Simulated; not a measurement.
# AlClH₅NSi: a short trajectory

Aim: follow AlClH₅NSi for 20 steps with a Langevin thermostat (500 K) and see how far bonds stretch and how energy moves between motion and potential.

The runs use an electronic-structure code, Gaussian basis; r2SCAN/6-31G* with D3(BJ) dispersion.

## (1) Structure used throughout

An earlier PBE0-D4 in a triple-zeta def2 set relaxation fixed the geometry.

SMILES `[AlH2][NH][SiH2]Cl`, 9 atoms, charge 0, spin multiplicity 1.

Atoms are counted from 1 here; the program's logs count them from 0.

Bond lengths: Al1–N2 1.790 Å, Al1–H5 1.579 Å, Al1–H6 1.581 Å, N2–Si3 1.708 Å, N2–H7 1.013 Å, Si3–Cl4 2.066 Å, Si3–H8 1.481 Å, Si3–H9 1.479 Å. Angles: N2–Al1–H5 117.4°, N2–Al1–H6 117.3°, H5–Al1–H6 125.3°, Al1–N2–Si3 128.6°, Al1–N2–H7 116.6°, Si3–N2–H7 114.8°, N2–Si3–Cl4 112.4°, N2–Si3–H8 111.9°, N2–Si3–H9 108.1°, Cl4–Si3–H8 105.2°, Cl4–Si3–H9 107.1°, H8–Si3–H9 112.0°.

## (2) The run

in.yaml

```yaml
crystal:
  periodic: [false, false, false]
  atoms:
    - {symbol: Al, position_ang: [-0.281933, 1.778152, -0.082868]}
    - {symbol: N, position_ang: [-0.066043, 0.150049, 0.627803]}
    - {symbol: Si, position_ang: [0.099425, -1.348968, -0.174921]}
    - {symbol: Cl, position_ang: [2.053614, -2.019599, -0.192720]}
    - {symbol: H, position_ang: [-0.395095, 1.876354, -1.654357]}
    - {symbol: H, position_ang: [-0.363126, 3.000388, 0.916600]}
    - {symbol: H, position_ang: [0.026738, 0.104109, 1.635199]}
    - {symbol: H, position_ang: [-0.673921, -2.421825, 0.492035]}
    - {symbol: H, position_ang: [-0.311058, -1.164861, -1.583970]}
basis:
  gaussian: {orbitals: "6-31G*"}
hamiltonian: {xc: {name: r2SCAN}, dispersion: d3bj}
md: {timestep: 0.5 fs, n_steps: 20, ensemble: nvt_langevin, temperature: 500, initial_velocities: maxwell_boltzmann, friction: 0.01, seed: 717}
```

Command:

```
> dft run in.yaml --threads 2 --pin off --events-out ev --progress --plain --max-ram 4352MiB
```

Standard output:

```text
Warning: the engine holds no damping parameters fitted to this dispersion correction and functional, so the run takes those fitted to r2scan beside the three-body term, which d3bj leaves out (hamiltonian.dispersion, under Limitations)
Functional definition: r2SCAN
  name "r2SCAN"
  cite "Furness, Kaplan, Ning, Perdew & Sun, J. Phys. Chem. Lett. 11, 8208 (2020) doi:10.1021/acs.jpclett.0c02405"
  cite "Furness, Kaplan, Ning, Perdew & Sun, J. Phys. Chem. Lett. 11, 9248 (2020) doi:10.1021/acs.jpclett.0c03077"
  parent r2scan
  parameter k0 = 0.174
  parameter k1 = 0.065
  parameter a1 = 4.9479
  exchange = r2scan_x(k0 = k0, k1 = k1, a1 = a1)
  correlation = r2scan_c
1041 factors; their error is unknown
mean field evaluation 1: about -28559.0231 eV, gradient 6.2e1 eV
mean field evaluation 2: about -28527.1600 eV, gradient 1.2e2 eV
mean field evaluation 4: about -28566.6137 eV, gradient 5.7e0 eV
mean field evaluation 8: about -28566.7068 eV, gradient 2.4e-1 eV
mean field evaluation 16: about -28566.6526 eV, gradient 5.3e-5 eV
mean field -28566.65263727 eV, -1049.8051212469 hartree, gradient 1.2e-5 eV, S^2 0.000000; 0 other end points of the search recorded, 0 dependent functions left out
the calculation of the forces begins
reference -28566.65265195 eV, -1049.8051217865 hartree; 28, 28 occupied and 54, 54 virtual orbitals, 1041 factors
md step     0: t =     0.00 fs  T =   444.4 K  F+E_penalty+E_count = -28566.71236954 eV  E_kin = 0.517040 eV  (27 SCF iters)
these checks for a lower state are left out or cut short: starts, cluster_reference, orbital_swaps, neighbouring_geometries, increment
1041 factors; their error is unknown
mean field -28566.65006194 eV, -1049.8050266053 hartree, gradient 9.7e-6 eV, S^2 0.000000; 0 other end points of the search recorded, 0 dependent functions left out
the calculation of the forces begins
reference -28566.65007662 eV, -1049.8050271448 hartree; 28, 28 occupied and 54, 54 virtual orbitals, 1041 factors
md step     1: t =     0.50 fs  T =   465.1 K  F+E_penalty+E_count = -28566.70982091 eV  E_kin = 0.541071 eV  (28 SCF iters)
these checks for a lower state are left out or cut short: starts, cluster_reference, orbital_swaps, neighbouring_geometries, increment
1041 factors; their error is unknown
mean field evaluation 32: about -28566.6406 eV, gradient 9.9e-6 eV
mean field -28566.64063311 eV, -1049.8046801024 hartree, gradient 9.9e-6 eV, S^2 0.000000; 0 other end points of the search recorded, 0 dependent functions left out
the calculation of the forces begins
reference -28566.64064779 eV, -1049.8046806418 hartree; 28, 28 occupied and 54, 54 virtual orbitals, 1041 factors
md step     2: t =     1.00 fs  T =   498.8 K  F+E_penalty+E_count = -28566.70041874 eV  E_kin = 0.580241 eV  (28 SCF iters)
these checks for a lower state are left out or cut short: starts, cluster_reference, orbital_swaps, neighbouring_geometries, increment
1041 factors; their error is unknown
mean field -28566.62499660 eV, -1049.8041054713 hartree, gradient 1.0e-5 eV, S^2 0.000000; 0 other end points of the search recorded, 0 dependent functions left out
the calculation of the forces begins
reference -28566.62501128 eV, -1049.8041060105 hartree; 28, 28 occupied and 54, 54 virtual orbitals, 1041 factors
md step     3: t =     1.50 fs  T =   512.0 K  F+E_penalty+E_count = -28566.68480793 eV  E_kin = 0.595687 eV  (28 SCF iters)
these checks for a lower state are left out or cut short: starts, cluster_reference, orbital_swaps, neighbouring_geometries, increment
1041 factors; their error is unknown
mean field -28566.60367000 eV, -1049.8033217330 hartree, gradient 1.0e-5 eV, S^2 0.000000; 0 other end points of the search recorded, 0 dependent functions left out
the calculation of the forces begins
reference -28566.60368467 eV, -1049.8033222720 hartree; 28, 28 occupied and 54, 54 virtual orbitals, 1041 factors
md step     4: t =     2.00 fs  T =   529.4 K  F+E_penalty+E_count = -28566.66350423 eV  E_kin = 0.615889 eV  (28 SCF iters)
these checks for a lower state are left out or cut short: starts, cluster_reference, orbital_swaps, neighbouring_geometries, increment
1041 factors; their error is unknown
mean field -28566.57907002 eV, -1049.8024177006 hartree, gradient 1.1e-5 eV, S^2 0.000000; 0 other end points of the search recorded, 0 dependent functions left out
the calculation of the forces begins
reference -28566.57908468 eV, -1049.8024182393 hartree; 28, 28 occupied and 54, 54 virtual orbitals, 1041 factors
md step     5: t =     2.50 fs  T =   505.4 K  F+E_penalty+E_count = -28566.63892165 eV  E_kin = 0.587946 eV  (28 SCF iters)
these checks for a lower state are left out or cut short: starts, cluster_reference, orbital_swaps, neighbouring_geometries, increment
1041 factors; their error is unknown
mean field -28566.55386195 eV, -1049.8014913209 hartree, gradient 1.1e-5 eV, S^2 0.000000; 0 other end points of the search recorded, 0 dependent functions left out
the calculation of the forces begins
reference -28566.55387659 eV, -1049.8014918591 hartree; 28, 28 occupied and 54, 54 virtual orbitals, 1041 factors
md step     6: t =     3.00 fs  T =   481.1 K  F+E_penalty+E_count = -28566.61372299 eV  E_kin = 0.559696 eV  (28 SCF iters)
these checks for a lower state are left out or cut short: starts, cluster_reference, orbital_swaps, neighbouring_geometries, increment
1041 factors; their error is unknown
mean field evaluation 64: about -28566.5292 eV, gradient 3.5e-5 eV
mean field -28566.52921538 eV, -1049.8005855764 hartree, gradient 1.1e-5 eV, S^2 0.000000; 0 other end points of the search recorded, 0 dependent functions left out
the calculation of the forces begins
reference -28566.52923001 eV, -1049.8005861141 hartree; 28, 28 occupied and 54, 54 virtual orbitals, 1041 factors
md step     7: t =     3.50 fs  T =   435.0 K  F+E_penalty+E_count = -28566.58908220 eV  E_kin = 0.506062 eV  (28 SCF iters)
these checks for a lower state are left out or cut short: starts, cluster_reference, orbital_swaps, neighbouring_geometries, increment
1041 factors; their error is unknown
mean field -28566.50771008 eV, -1049.7997952712 hartree, gradient 1.2e-5 eV, S^2 0.000000; 0 other end points of the search recorded, 0 dependent functions left out
the calculation of the forces begins
reference -28566.50772470 eV, -1049.7997958083 hartree; 28, 28 occupied and 54, 54 virtual orbitals, 1041 factors
md step     8: t =     4.00 fs  T =   423.9 K  F+E_penalty+E_count = -28566.56758272 eV  E_kin = 0.493110 eV  (28 SCF iters)
these checks for a lower state are left out or cut short: starts, cluster_reference, orbital_swaps, neighbouring_geometries, increment
1041 factors; their error is unknown
mean field -28566.49045667 eV, -1049.7991612198 hartree, gradient 1.2e-5 eV, S^2 0.000000; 0 other end points of the search recorded, 0 dependent functions left out
the calculation of the forces begins
reference -28566.49047127 eV, -1049.7991617564 hartree; 28, 28 occupied and 54, 54 virtual orbitals, 1041 factors
md step     9: t =     4.50 fs  T =   417.4 K  F+E_penalty+E_count = -28566.55033471 eV  E_kin = 0.485541 eV  (28 SCF iters)
these checks for a lower state are left out or cut short: starts, cluster_reference, orbital_swaps, neighbouring_geometries, increment
1041 factors; their error is unknown
mean field -28566.47753880 eV, -1049.7986864970 hartree, gradient 1.2e-5 eV, S^2 0.000000; 0 other end points of the search recorded, 0 dependent functions left out
the calculation of the forces begins
reference -28566.47755339 eV, -1049.7986870330 hartree; 28, 28 occupied and 54, 54 virtual orbitals, 1041 factors
md step    10: t =     5.00 fs  T =   397.2 K  F+E_penalty+E_count = -28566.53742187 eV  E_kin = 0.462132 eV  (28 SCF iters)
these checks for a lower state are left out or cut short: starts, cluster_reference, orbital_swaps, neighbouring_geometries, increment
1041 factors; their error is unknown
mean field -28566.46627243 eV, -1049.7982724654 hartree, gradient 1.3e-5 eV, S^2 0.000000; 0 other end points of the search recorded, 0 dependent functions left out
the calculation of the forces begins
reference -28566.46628700 eV, -1049.7982730009 hartree; 28, 28 occupied and 54, 54 virtual orbitals, 1041 factors
md step    11: t =     5.50 fs  T =   422.8 K  F+E_penalty+E_count = -28566.52616033 eV  E_kin = 0.491849 eV  (28 SCF iters)
these checks for a lower state are left out or cut short: starts, cluster_reference, orbital_swaps, neighbouring_geometries, increment
1041 factors; their error is unknown
mean field evaluation 96: about -28566.5089 eV, gradient 5.4e-1 eV
mean field -28566.45385683 eV, -1049.7978162007 hartree, gradient 1.3e-5 eV, S^2 0.000000; 0 other end points of the search recorded, 0 dependent functions left out
the calculation of the forces begins
reference -28566.45387139 eV, -1049.7978167357 hartree; 28, 28 occupied and 54, 54 virtual orbitals, 1041 factors
md step    12: t =     6.00 fs  T =   411.9 K  F+E_penalty+E_count = -28566.51374731 eV  E_kin = 0.479181 eV  (28 SCF iters)
these checks for a lower state are left out or cut short: starts, cluster_reference, orbital_swaps, neighbouring_geometries, increment
1041 factors; their error is unknown
mean field -28566.44083314 eV, -1049.7973375889 hartree, gradient 1.3e-5 eV, S^2 0.000000; 0 other end points of the search recorded, 0 dependent functions left out
the calculation of the forces begins
reference -28566.44084769 eV, -1049.7973381234 hartree; 28, 28 occupied and 54, 54 virtual orbitals, 1041 factors
md step    13: t =     6.50 fs  T =   399.5 K  F+E_penalty+E_count = -28566.50072233 eV  E_kin = 0.464704 eV  (28 SCF iters)
these checks for a lower state are left out or cut short: starts, cluster_reference, orbital_swaps, neighbouring_geometries, increment
1041 factors; their error is unknown
mean field -28566.42521397 eV, -1049.7967635951 hartree, gradient 1.4e-5 eV, S^2 0.000000; 0 other end points of the search recorded, 0 dependent functions left out
the calculation of the forces begins
reference -28566.42522851 eV, -1049.7967641291 hartree; 28, 28 occupied and 54, 54 virtual orbitals, 1041 factors
md step    14: t =     7.00 fs  T =   411.8 K  F+E_penalty+E_count = -28566.48510144 eV  E_kin = 0.479063 eV  (28 SCF iters)
these checks for a lower state are left out or cut short: starts, cluster_reference, orbital_swaps, neighbouring_geometries, increment
1041 factors; their error is unknown
mean field -28566.40575632 eV, -1049.7960485396 hartree, gradient 1.4e-5 eV, S^2 0.000000; 0 other end points of the search recorded, 0 dependent functions left out
the calculation of the forces begins
reference -28566.40577084 eV, -1049.7960490732 hartree; 28, 28 occupied and 54, 54 virtual orbitals, 1041 factors
md step    15: t =     7.50 fs  T =   434.3 K  F+E_penalty+E_count = -28566.46564443 eV  E_kin = 0.505182 eV  (29 SCF iters)
these checks for a lower state are left out or cut short: starts, cluster_reference, orbital_swaps, neighbouring_geometries, increment
1041 factors; their error is unknown
mean field evaluation 128: about -28566.3854 eV, gradient 6.5e-4 eV
mean field -28566.38544045 eV, -1049.7953019449 hartree, gradient 1.4e-5 eV, S^2 0.000000; 0 other end points of the search recorded, 0 dependent functions left out
the calculation of the forces begins
reference -28566.38545496 eV, -1049.7953024783 hartree; 28, 28 occupied and 54, 54 virtual orbitals, 1041 factors
md step    16: t =     8.00 fs  T =   415.0 K  F+E_penalty+E_count = -28566.44533281 eV  E_kin = 0.482763 eV  (28 SCF iters)
these checks for a lower state are left out or cut short: starts, cluster_reference, orbital_swaps, neighbouring_geometries, increment
1041 factors; their error is unknown
mean field -28566.36781299 eV, -1049.7946541479 hartree, gradient 1.4e-5 eV, S^2 0.000000; 0 other end points of the search recorded, 0 dependent functions left out
the calculation of the forces begins
reference -28566.36782750 eV, -1049.7946546811 hartree; 28, 28 occupied and 54, 54 virtual orbitals, 1041 factors
md step    17: t =     8.50 fs  T =   389.9 K  F+E_penalty+E_count = -28566.42771280 eV  E_kin = 0.453612 eV  (28 SCF iters)
these checks for a lower state are left out or cut short: starts, cluster_reference, orbital_swaps, neighbouring_geometries, increment
1041 factors; their error is unknown
mean field -28566.35451934 eV, -1049.7941656151 hartree, gradient 1.5e-5 eV, S^2 0.000000; 0 other end points of the search recorded, 0 dependent functions left out
the calculation of the forces begins
reference -28566.35453385 eV, -1049.7941661484 hartree; 28, 28 occupied and 54, 54 virtual orbitals, 1041 factors
md step    18: t =     9.00 fs  T =   380.7 K  F+E_penalty+E_count = -28566.41443118 eV  E_kin = 0.442869 eV  (29 SCF iters)
these checks for a lower state are left out or cut short: starts, cluster_reference, orbital_swaps, neighbouring_geometries, increment
1041 factors; their error is unknown
mean field -28566.34372078 eV, -1049.7937687755 hartree, gradient 1.5e-5 eV, S^2 0.000000; 0 other end points of the search recorded, 0 dependent functions left out
the calculation of the forces begins
reference -28566.34373530 eV, -1049.7937693090 hartree; 28, 28 occupied and 54, 54 virtual orbitals, 1041 factors
1041 factors; their error is unknown
mean field evaluation 160: about -28566.3999 eV, gradient 3.1e-1 eV
mean field -28566.34372078 eV, -1049.7937687755 hartree, gradient 1.5e-5 eV, S^2 0.000000; 1 other end points of the search recorded, 0 dependent functions left out
the calculation of the forces begins
reference -28566.34373530 eV, -1049.7937693090 hartree; 28, 28 occupied and 54, 54 virtual orbitals, 1041 factors
md step    19: t =     9.50 fs  T =   386.4 K  F+E_penalty+E_count = -28566.40365051 eV  E_kin = 0.449518 eV  (27 SCF iters)
these checks for a lower state are left out or cut short: starts, cluster_reference, orbital_swaps, neighbouring_geometries, increment
1041 factors; their error is unknown
mean field -28566.33398565 eV, -1049.7934110160 hartree, gradient 1.5e-5 eV, S^2 0.000000; 0 other end points of the search recorded, 0 dependent functions left out
the calculation of the forces begins
reference -28566.33400018 eV, -1049.7934115498 hartree; 28, 28 occupied and 54, 54 virtual orbitals, 1041 factors
1041 factors; their error is unknown
mean field evaluation 192: about -28566.3340 eV, gradient 2.3e-3 eV
mean field -28566.33398565 eV, -1049.7934110160 hartree, gradient 1.6e-5 eV, S^2 0.000000; 1 other end points of the search recorded, 0 dependent functions left out
the calculation of the forces begins
reference -28566.33400018 eV, -1049.7934115498 hartree; 28, 28 occupied and 54, 54 virtual orbitals, 1041 factors
md step    20: t =    10.00 fs  T =   390.8 K  F+E_penalty+E_count = -28566.39393790 eV  E_kin = 0.454583 eV  (27 SCF iters)
Total energy: -28566.39395243 eV, -1049.7956147545 hartree
Atom 0 at    -0.269088     1.792357    -0.071499 Å, force     0.162954    -1.114386     0.464231 eV/Å
Atom 1 at    -0.122468     0.125070     0.742399 Å, force     0.229204     0.975824    -1.725136 eV/Å
Atom 2 at     0.153499    -1.312808    -0.228371 Å, force    -1.883971     0.001537     1.157362 eV/Å
Atom 3 at     2.026153    -2.059555    -0.224146 Å, force     1.245180    -0.379364     0.207966 eV/Å
Atom 4 at    -0.210205     1.589996    -1.626676 Å, force    -0.105984     0.352992    -0.264921 eV/Å
Atom 5 at    -0.373148     3.074741     0.866072 Å, force    -0.017814    -0.046509    -0.113687 eV/Å
Atom 6 at     0.083189     0.236978     1.722119 Å, force     0.018990    -0.694931     0.508381 eV/Å
Atom 7 at    -0.757669    -2.444272     0.318943 Å, force     0.634701     0.693333    -0.487503 eV/Å
Atom 8 at    -0.077253    -1.045995    -1.672721 Å, force    -0.283262     0.211504     0.253306 eV/Å
Dipole moment:    -0.235738     0.383411     0.180403 e Å
```

It took 58 s on 2 threads of Arm Neoverse V2, shared host.

## (3) Frames and traces

Step by step, with energies from the first frame:

```tsv
time (fs)	T (K)	potential (meV)	Si3–H8 (Å)
0.0	444	0.0	1.481
0.5	465	2.5	1.470
1.0	499	12.0	1.458
1.5	512	27.6	1.448
2.0	529	48.9	1.439
2.5	505	73.4	1.431
3.0	481	98.6	1.427
3.5	435	123.3	1.426
4.0	424	144.8	1.428
4.5	417	162.0	1.435
5.0	397	174.9	1.444
5.5	423	186.2	1.457
6.0	412	198.6	1.470
6.5	399	211.6	1.484
7.0	412	227.3	1.500
7.5	434	246.7	1.516
8.0	415	267.0	1.530
8.5	390	284.7	1.540
9.0	381	297.9	1.547
9.5	386	308.7	1.551
10.0	391	318.4	1.552
```

Positions (Å) and forces (eV/Å) at 10.0 fs:

```xyz
9

Al   -0.269    1.792   -0.071    0.163   -1.114    0.464
N    -0.122    0.125    0.742    0.229    0.976   -1.725
Si    0.153   -1.313   -0.228   -1.884    0.002    1.157
Cl    2.026   -2.060   -0.224    1.245   -0.379    0.208
H    -0.210    1.590   -1.627   -0.106    0.353   -0.265
H    -0.373    3.075    0.866   -0.018   -0.047   -0.114
H     0.083    0.237    1.722    0.019   -0.695    0.508
H    -0.758   -2.444    0.319    0.635    0.693   -0.488
H    -0.077   -1.046   -1.673   -0.283    0.212    0.253
```

## (4) Summary of results

| quantity | value |
| --- | --- |
| length | 20 steps of 0.5 fs |
| temperature, first and last frame | 444, 391 K |
| temperature, second half | mean 404 K, from 381 to 434 K |
| swing of the potential | 318 meV |
| range of Si3–H8 | 1.426 to 1.552 Å |

**Reading.** The temperature starts at 444 K and ranges from 381 to 529 K; in so small a system it swings widely. The first value differs from the one set because the log counts other degrees of freedom than the draw of velocities did. Si3–H8 swings most, by 0.13 Å; no bond breaks. A run of 10 fs gives no averages.
